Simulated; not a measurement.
# Zr: a listed cell, distorted in several ways

Aim: see how energy, forces, stress and gap of Zr answer to swapped elements, distortions that keep the symmetry. Nothing is relaxed unless a step says so.

Program: an electronic-structure code. Level of theory: DFT PBE, scalar-relativistic, plane waves, PAW. These are calculated values, not measurements.

1 further run of the same task is left out (set aside as unsound or not needed).

### 1 The structure to begin with

Symmetry: P6_3/mmc, No. 194, hexagonal system. Conventional cell: a = 3.232 Å, b = 3.232 Å, c = 5.147 Å, α = 90.00°, β = 90.00°, γ = 120.00°. Around Zr (site symmetry -6m2) lie 12 Zr at 3.18 to 3.23 Å.

Coordinates:

```
Zr
1.0
     3.23200    0.00000    0.00000
    -1.61600    2.79899    0.00000
     0.00000    0.00000    5.14700
Zr
2
Cartesian
  0.0000 1.8660 1.2868
  1.6160 0.9330 3.8603
```

The structure comes from the Crystallography Open Database.

### 2 A change within the space group

What differs from the listed cell: strain xx, yy, zz, yz, xz, xy = +0.0, +0.0, +9.0, +0.0, +0.0, +0.0 %.

input.yaml

```yaml
crystal:
  lattice:
    - [3.2330001419, 0.0, 0.0]
    - [-1.6165000709, 2.7998602533, 0.0]
    - [0.0, 0.0, 5.61182557]
  atoms:
    - { symbol: Zr, position: [0.3333333333, 0.6666666667, 0.25] }
    - { symbol: Zr, position: [0.6666666667, 0.3333333333, 0.75] }
basis:
  ecutwfc: 420
kpoints:
  mp_grid: { grid: [15, 15, 8] }
hamiltonian:
  xc: pbe
scf:
  occupations: { method: gaussian, width: 0.1 }
output:
  forces: true
  stress: true
  eigenvalues: true
  populations: true
```

Run with:

```bash
> dft run input.yaml --threads 1 --pin off --max-ram 1331MiB --backend cpu --events-out ev --progress --plain --runs-dir out
```

The program printed (excerpt; [...] marks lines left out):

```text
Warning: RAYON_NUM_THREADS=1 ignored (pool sized by the plan → 1); use --threads N
[...]
Pseudopotentials: kind: paw
Pseudopotential: Zr, paw, valence charge 12, recommended cutoff 420 eV (normal), Zr.paw
Functional definition: PBE
[...]
Crystal: 2 atoms, lattice volume = 50.798 Å³
Basis set: ecut = 420 eV, 991 PW (Γ), exchange–correlation on 48×48×80 points (8 copies of the dense FFT grid, shifted against one another)
Bands: 16, of which v1, the nominal top of the filled ones, is band 12 counted from 1 (11 counted from 0)
Symmetry: 24 space group operations
Space group: P63/mmc (ITA 194), of the structure as read, at distance tolerance 3.7e-5 Å
k-points: 135 of 1800
[...]
SCF iter   1: F=—  HF=-8367.533054 eV  |F-HF|=—  |Δ(HF+E_count)|=         —  Δρ=3.79e-3  dr2=5.59e-3  ethr=1.77e-3  ⟨swp⟩=4.6  Hψ=9109  notcnv=0
[...]
SCF iter   6: F=-8367.530724 eV  HF=-8367.530724 eV  |F-HF|=2.02e-10  |Δ(HF+E_count)|=   1.11e-8  Δρ=3.05e-6  dr2=4.78e-9  ethr=4.17e-10  ⟨swp⟩=4.0  Hψ=7514  notcnv=0
[...]
SCF converged after 6 iterations
Free energy (F): -8367.530724 eV
[...]
E sigma→0 (E₀):  -8367.525286 eV
Entropy (-TS):   -0.010877 eV (-5.438 meV/atom)
Fermi energy:    12.601888 eV
[...]
--- Forces (eV/Å), atoms counted from 1 ---
  atom   1  Zr     0.00000000    -0.00000000     0.00000000
  atom   2  Zr    -0.00000000     0.00000000     0.00000000
[...]
--- Stress (GPa, compression-positive) ---
       -4.964842      -0.000000       0.000000
       -0.000000      -4.964842       0.000000
        0.000000       0.000000     -10.517367
  P = ⅓ Tr σ = -6.8157 GPa (-68.157 kbar)
--- Band table (eV; the first three rows and the last of 135) ---
  k-point 0: bands = ["-36.3399", "-36.2655", "-14.6526", "-14.0346", "-13.9895", "-13.9895", "-13.9226", "-13.9226", "7.1695", "9.7253", "12.9401", "12.9638", "13.5972", "13.5972", "14.0436", "14.0436"]
[...]
--- Löwdin populations: 2 sites ---
  site symbol       q [e]
     0     Zr     11.9135
     1     Zr     11.9135
  spilling = 0.007206 (of n_electrons = 24.000000)
```

Wall time 3.5 s (1 thread of an x86-64 CPU, shared host); peak memory 0.5 GiB.

Per atom:

| atom | Löwdin electrons |
| --- | --- |
| Zr1 | 11.91 |
| Zr2 | 11.91 |

The Löwdin counts miss 0.17 of the 24 electrons, which the atomic orbitals do not span, so they are no charges.

### 3 Substitution of an element, cell strained: Zr → Pd, first probe

Against the listed cell: Pd takes all sites of Zr, and lengths are scaled by 0.877 as a first guess of the size; strain xx, yy, zz, yz, xz, xy = +2.1, +2.1, +2.1, +0.0, +0.0, +0.0 %.

input.yaml

```yaml
crystal:
  lattice:
    - [2.893110207, 0.0, 0.0]
    - [-1.4465551035, 2.5055069351, 0.0]
    - [0.0, 0.0, 4.6073163444]
  atoms:
    - { symbol: Pd, position: [0.3333333333, 0.6666666667, 0.25] }
    - { symbol: Pd, position: [0.6666666667, 0.3333333333, 0.75] }
basis:
  ecutwfc: 420
kpoints:
  mp_grid: { grid: [9, 9, 4] }
hamiltonian:
  xc: pbe
scf:
  occupations: { method: gaussian, width: 0.1 }
output:
  forces: true
  stress: true
  eigenvalues: true
```

Run with:

```bash
> dft run input.yaml --threads 1 --pin off --max-ram 1331MiB --backend cpu --events-out ev --progress --plain --runs-dir out
```

The program printed (excerpt; [...] marks lines left out):

```text
[...]
SCF converged after 6 iterations
Free energy (F): -13945.533719 eV
[...]
E sigma→0 (E₀):  -13945.511240 eV
Entropy (-TS):   -0.044959 eV (-22.479 meV/atom)
Fermi energy:    16.719475 eV
[...]
--- Forces (eV/Å), atoms counted from 1 ---
  atom   1  Pd    -0.00000000     0.00000000     0.00000000
  atom   2  Pd     0.00000000    -0.00000000    -0.00000000
[...]
--- Stress (GPa, compression-positive) ---
      -11.311070       0.000000      -0.000000
        0.000000     -11.311070      -0.000000
       -0.000000      -0.000000      -8.949595
  P = ⅓ Tr σ = -10.5239 GPa (-105.239 kbar)
--- Band table (eV; the first three rows and the last of 36) ---
  k-point 0: bands = ["-67.0288", "-66.9945", "-32.8983", "-32.6477", "-32.6477", "-32.6194", "-32.6033", "-32.6033", "10.4744", "12.3314", "14.5034", "14.5034", "14.5190", "14.8426", "14.8426", "15.1324", "15.1324", "16.5058", "16.5058", "18.1835", "23.4275", "33.2468"]
[...]
```

It took 0.74 s on 1 thread of an x86-64 CPU, shared host; peak memory 0.42 GiB.

### 4 One element swapped, cell strained: Zr → Pd

Edit input.yaml of step 3 so:

```diff
@@ -11,3 +11,3 @@
 kpoints:
-  mp_grid: { grid: [9, 9, 4] }
+  mp_grid: { grid: [18, 18, 10] }
 hamiltonian:
@@ -20 +20,2 @@
   eigenvalues: true
+  populations: true
```

Run with:

```bash
> dft run input.yaml --threads 1 --pin off --max-ram 1331MiB --backend cpu --events-out ev --progress --plain --runs-dir out
```

The program printed (excerpt; [...] marks lines left out):

```text
Warning: RAYON_NUM_THREADS=1 ignored (pool sized by the plan → 1); use --threads N
[...]
[... 1 set-up line as earlier in the session ...]
Pseudopotential: Pd, paw, valence charge 18, recommended cutoff 420 eV (normal), Pd.paw
[... 1 set-up line as earlier in the session ...]
[...]
Crystal: 2 atoms, lattice volume = 33.397 Å³
Basis set: ecut = 420 eV, 639 PW (Γ), exchange–correlation on 40×40×64 points (8 copies of the dense FFT grid, shifted against one another)
Bands: 22, of which v1, the nominal top of the filled ones, is band 18 counted from 1 (17 counted from 0)
[... 1 set-up line as earlier in the session ...]
Space group: P63/mmc (ITA 194), of the structure as read, at distance tolerance 3.2e-5 Å
k-points: 222 of 3240
[...]
SCF iter   1: F=—  HF=-13945.533927 eV  |F-HF|=—  |Δ(HF+E_count)|=         —  Δρ=2.53e-3  dr2=7.55e-4  ethr=1.77e-3  ⟨swp⟩=5.0  Hψ=22088  notcnv=0
[...]
SCF iter   6: F=-13945.535316 eV  HF=-13945.535316 eV  |F-HF|=2.12e-9  |Δ(HF+E_count)|=   6.80e-9  Δρ=3.46e-6  dr2=4.37e-9  ethr=1.40e-10  ⟨swp⟩=2.0  Hψ=15430  notcnv=0
[...]
SCF converged after 6 iterations
Free energy (F): -13945.535316 eV
[...]
E sigma→0 (E₀):  -13945.517238 eV
Entropy (-TS):   -0.036157 eV (-18.078 meV/atom)
Fermi energy:    16.728569 eV
[...]
--- Forces (eV/Å), atoms counted from 1 ---
  atom   1  Pd    -0.00000000     0.00000000     0.00000000
  atom   2  Pd     0.00000000    -0.00000000    -0.00000000
[...]
--- Stress (GPa, compression-positive) ---
      -11.692938       0.000000      -0.000000
       -0.000000     -11.692938      -0.000000
       -0.000000      -0.000000      -8.071462
  P = ⅓ Tr σ = -10.4858 GPa (-104.858 kbar)
--- Band table (eV; the first three rows and the last of 222) ---
[... band rows left out ...]
[...]
--- Löwdin populations: 2 sites ---
  site symbol       q [e]
     0     Pd     17.3918
     1     Pd     17.3918
  spilling = 0.033791 (of n_electrons = 36.000000)
```

Wall time 4.4 s (1 thread of an x86-64 CPU, shared host); peak memory 0.52 GiB.

By site:

| atom | Löwdin electrons |
| --- | --- |
| Pd1 | 17.39 |
| Pd2 | 17.39 |

The Löwdin counts miss 1.22 of the 36 electrons, which the atomic orbitals do not span, so they are no charges.

### 5 A change within the space group

What differs from the listed cell: strain xx, yy, zz, yz, xz, xy = -2.7, -2.7, -5.7, +0.0, +0.0, +0.0 %.

input.yaml

```yaml
crystal:
  lattice:
    - [3.1461240297, 0.0, 0.0]
    - [-1.5730620148, 2.7246233331, 0.0]
    - [0.0, 0.0, 4.85583421]
  atoms:
    - { symbol: Zr, position: [0.3333333333, 0.6666666667, 0.25] }
    - { symbol: Zr, position: [0.6666666667, 0.3333333333, 0.75] }
basis:
  ecutwfc: 420
kpoints:
  mp_grid: { grid: [15, 15, 8] }
hamiltonian:
  xc: pbe
scf:
  occupations: { method: gaussian, width: 0.1 }
output:
  forces: true
  stress: true
  eigenvalues: true
```

Run with:

```bash
> dft run input.yaml --threads 1 --pin off --max-ram 1331MiB --backend cpu --events-out ev --progress --plain --runs-dir out
```

The program printed (excerpt; [...] marks lines left out):

```text
Warning: RAYON_NUM_THREADS=1 ignored (pool sized by the plan → 1); use --threads N
[...]
[... 3 set-up lines as earlier in the session ...]
[...]
Crystal: 2 atoms, lattice volume = 41.624 Å³
Basis set: ecut = 420 eV, 797 PW (Γ), exchange–correlation on 48×48×72 points (8 copies of the dense FFT grid, shifted against one another)
Bands: 16, of which v1, the nominal top of the filled ones, is band 12 counted from 1 (11 counted from 0)
[... 1 set-up line as earlier in the session ...]
Space group: P63/mmc (ITA 194), of the structure as read, at distance tolerance 3.5e-5 Å
k-points: 135 of 1800
[...]
SCF iter   1: F=—  HF=-8367.457792 eV  |F-HF|=—  |Δ(HF+E_count)|=         —  Δρ=3.76e-3  dr2=2.28e-3  ethr=1.77e-3  ⟨swp⟩=4.9  Hψ=9206  notcnv=0
[...]
SCF iter   6: F=-8367.458291 eV  HF=-8367.458291 eV  |F-HF|=2.24e-10  |Δ(HF+E_count)|=   7.13e-9  Δρ=1.27e-6  dr2=5.17e-10  ethr=8.62e-11  ⟨swp⟩=1.7  Hψ=6860  notcnv=0
[...]
SCF converged after 6 iterations
Free energy (F): -8367.458291 eV
[...]
E sigma→0 (E₀):  -8367.453213 eV
Entropy (-TS):   -0.010157 eV (-5.079 meV/atom)
Fermi energy:    15.951740 eV
[...]
--- Forces (eV/Å), atoms counted from 1 ---
  atom   1  Zr     0.00000000    -0.00000000     0.00000000
  atom   2  Zr     0.00000000     0.00000000     0.00000000
[...]
--- Stress (GPa, compression-positive) ---
       11.789507       0.000000       0.000000
        0.000000      11.789507       0.000000
        0.000000       0.000000      17.316923
  P = ⅓ Tr σ = 13.6320 GPa (136.320 kbar)
--- Band table (eV; the first three rows and the last of 135) ---
  k-point 0: bands = ["-32.7295", "-32.4558", "-11.5253", "-10.3058", "-10.3058", "-10.0758", "-10.0758", "-10.0151", "10.1111", "12.5506", "16.7085", "16.7085", "17.2639", "17.6037", "17.6037", "17.8732"]
[...]
```

Wall time 2.6 s (1 thread of an x86-64 CPU, shared host); peak memory 0.5 GiB.

### 6 Summary of results

```
step                                         case  energy (meV/atom)  pressure (GPa)  largest force (eV/Å)  gap on the mesh (eV)
   2              a change within the space group               +0.0            -6.8                  0.00                  0.00
   4  one element swapped, cell strained: Zr → Pd                n/a           -10.5                  0.00                  0.00
   5              a change within the space group              +36.0            13.6                  0.00                  0.00
```

Energies are counted from step 2, with the smearing taken to zero. Other atoms or functionals have another zero of energy (n/a). A gap of 0.00 means none on the mesh at this level.

What this shows: The distorted cells of the listed formula and level show no gap on the mesh.
